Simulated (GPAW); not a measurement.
Crystal: MnSi.

```
CELL_PARAMETERS angstrom
4.54800 0.00000 0.00000
0.00000 4.54800 0.00000
0.00000 0.00000 4.54800
ATOMIC_POSITIONS crystal
Mn 0.86200 0.63800 0.36200
Mn 0.63800 0.36200 0.86200
Mn 0.36200 0.86200 0.63800
Mn 0.13800 0.13800 0.13800
Si 0.15400 0.34600 0.65400
Si 0.34600 0.65400 0.15400
Si 0.65400 0.15400 0.34600
Si 0.84600 0.84600 0.84600
```

* Program: GPAW 26.7.0
* Task: relaxation of cell and atoms
* Functional: PBEsol
* Potentials or basis: PAW data sets generated in the run's folder for this functional
* Cutoff: 600 eV
* Basis: pw
* k mesh: 4 × 4 × 4
* Occupations: fermi-dirac, width 0.05 eV
* Spin: collinear spin, ferromagnetic start
* Starting moments: [4.0, 4.0, 4.0, 4.0, 0.0, 0.0, 0.0, 0.0] μB

At the start: pressure -8.9 GPa; volume 11.76 Å³/atom.

Problem. How do energy, volume and symmetry change on relaxing?

Solution. Over 7 steps the energy falls by 14.0 meV/atom and the volume is 11.28 Å³/atom (-4.1 %); space group P2_13 (No. 198, to 0.05 Å); moment 3.84 μB per cell.

The path:
```tsv
step	energy change (eV)	largest force (eV/Å)	pressure (GPa)	volume (Å³)
1	0.0000	0.2374	-8.91	94.07
2	-0.0210	0.1776	-8.15	93.74
3	-0.0969	0.2799	-1.45	91.09
4	-0.1013	0.2212	-1.47	91.05
5	-0.1119	0.0387	-0.24	90.36
6	-0.1120	0.0312	-0.06	90.29
7	-0.1120	0.0132	0.06	90.24
```

Final structure:
```
Mn Si
1.0
     4.48543    0.00000    0.00000
     0.00000    4.48543    0.00000
     0.00000    0.00000    4.48543
Mn Si
4 4
Cartesian
  3.8703 2.8579 1.6276
  2.8579 1.6276 3.8703
  1.6276 3.8703 2.8579
  0.6152 0.6152 0.6152
  0.6945 1.5482 2.9372
  1.5482 2.9372 0.6945
  2.9372 0.6945 1.5482
  3.7909 3.7909 3.7909
```

Caveat: each step starts from the last one's moments, so a moment once lost doesn't come back; the real-space grid changes only in steps as the cell moves; the moment fell far below its start of 4 μB, so a state of higher moment may lie lower in energy.

Timing: the PBEsol cell relaxation behind this (8 atoms in its input) took 14 min (wall time) on one thread of Intel Xeon Platinum 8488C (Sapphire Rapids). The host was shared with other jobs.
